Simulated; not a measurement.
# Nb5Si3: one candidate structure, part 3 of 3

Aim: relax Nb5Si3 from this start, structure reported for this formula (P6_3/mcm, No. 193), and see where it ends.

DFT PBE, scalar-relativistic, plane waves, PAW. Earlier steps stand in the parts before.

### Step 4. Variant: basis.precision f64, mp_grid.grid [5, 5, 6], eigensolver.kind davidson

The input, input.yaml:

```yaml
crystal:
  lattice:
    - [7.5712001944, 0.0, 0.0]
    - [-3.7856000972, 6.5568517055, 0.0]
    - [0.0, 0.0, 5.275373627]
  atoms:
    - { symbol: Nb, position: [0.2504031005, 0.0, 0.25] }
    - { symbol: Nb, position: [0.2504031005, 0.2504031005, 0.75] }
    - { symbol: Nb, position: [0.0, 0.2504031005, 0.25] }
    - { symbol: Nb, position: [0.7495968995, 0.0, 0.75] }
    - { symbol: Nb, position: [0.7495968995, 0.7495968995, 0.25] }
    - { symbol: Nb, position: [0.0, 0.7495968995, 0.75] }
    - { symbol: Nb, position: [0.3333333333, 0.6666666667, 0.0] }
    - { symbol: Nb, position: [0.6666666667, 0.3333333333, 0.5] }
    - { symbol: Nb, position: [0.6666666667, 0.3333333333, 0.0] }
    - { symbol: Nb, position: [0.3333333333, 0.6666666667, 0.5] }
    - { symbol: Si, position: [0.6071087081, 0.0, 0.25] }
    - { symbol: Si, position: [0.6071087081, 0.6071087081, 0.75] }
    - { symbol: Si, position: [0.0, 0.6071087081, 0.25] }
    - { symbol: Si, position: [0.3928912919, 0.0, 0.75] }
    - { symbol: Si, position: [0.3928912919, 0.3928912919, 0.25] }
    - { symbol: Si, position: [0.0, 0.3928912919, 0.75] }
basis:
  ecutwfc: 420
  precision: f64
kpoints:
  mp_grid: { grid: [5, 5, 6] }
hamiltonian:
  xc: pbe
scf:
  occupations: { method: gaussian, width: 0.1 }
  eigensolver: { kind: davidson }
output:
  forces: true
  eigenvalues: true
  stress: true
```

The run is started by

```sh
dft run input.yaml --threads 1 --pin off --max-ram 2560MiB --backend cpu --events-out ev --progress --plain --runs-dir out
```

The program printed (excerpt; [...] marks lines left out):

```text
Warning: RAYON_NUM_THREADS=1 ignored (pool sized by the plan → 1); use --threads N
[...]
Pseudopotentials: kind: paw
Pseudopotential: Nb, paw, valence charge 13, recommended cutoff 420 eV (normal), Nb.paw
Pseudopotential: Si, paw, valence charge 4, recommended cutoff 420 eV (normal), Si.paw
Functional definition: PBE
[...]
Crystal: 16 atoms, lattice volume = 261.887 Å³
[...]
  atom   5  Nb    -0.00178877    -0.00309824    -0.00000000
  atom   6  Nb     0.00178877    -0.00309824     0.00000000
  atom   7  Nb     0.00000000    -0.00000000     0.00000000
  atom   8  Nb     0.00000000     0.00000000     0.00000000
[...]
--- Stress (GPa, compression-positive) ---
       -0.024018      -0.000000       0.000000
       -0.000000      -0.024018       0.000000
        0.000000       0.000000       0.093957
  P = ⅓ Tr σ = 0.0153 GPa (0.153 kbar)
--- Band table (eV; the first three rows and the last of 20) ---
[...]
```

Wall time 60 s (1 thread of Arm Neoverse V1, shared host); peak memory 0.65 GiB.

```
    run     ending  energy change  pressure (GPa)  gap (eV)  force (eV/Å)  cycles     time
 step 3  converged              0             0.0      0.00          0.00       -  6.5 min
variant  converged  +0.5 meV/atom             0.0      0.00          0.00       7     60 s
```

Changing the arithmetic precision, k-point mesh and solver hardly moves the energy: +0.5 meV/atom.

### Step 5. Results

What follows sums up all 3 parts. Changes of volume or cell count from the first structure of part 1.

Formation energies count from the elements, computed with the same settings in runs not shown here.

```
                          quantity                                                                       value
                              cell  a = 7.571 Å, b = 7.571 Å, c = 5.275 Å, α = 90.00°, β = 90.00°, γ = 120.00°
                       space group                                                          P6_3/mcm (No. 193)
                            volume                                                               16.37 Å³/atom
                   gap on the mesh                                                                none (metal)
formation energy from the elements                                                              -0.595 eV/atom
```

The space group stayed P6_3/mcm, and from the first guess the volume went from 16.14 to 16.37 Å³/atom. With -0.60 eV/atom it lies under the elements, which doesn't yet make it stable against other compounds of them.
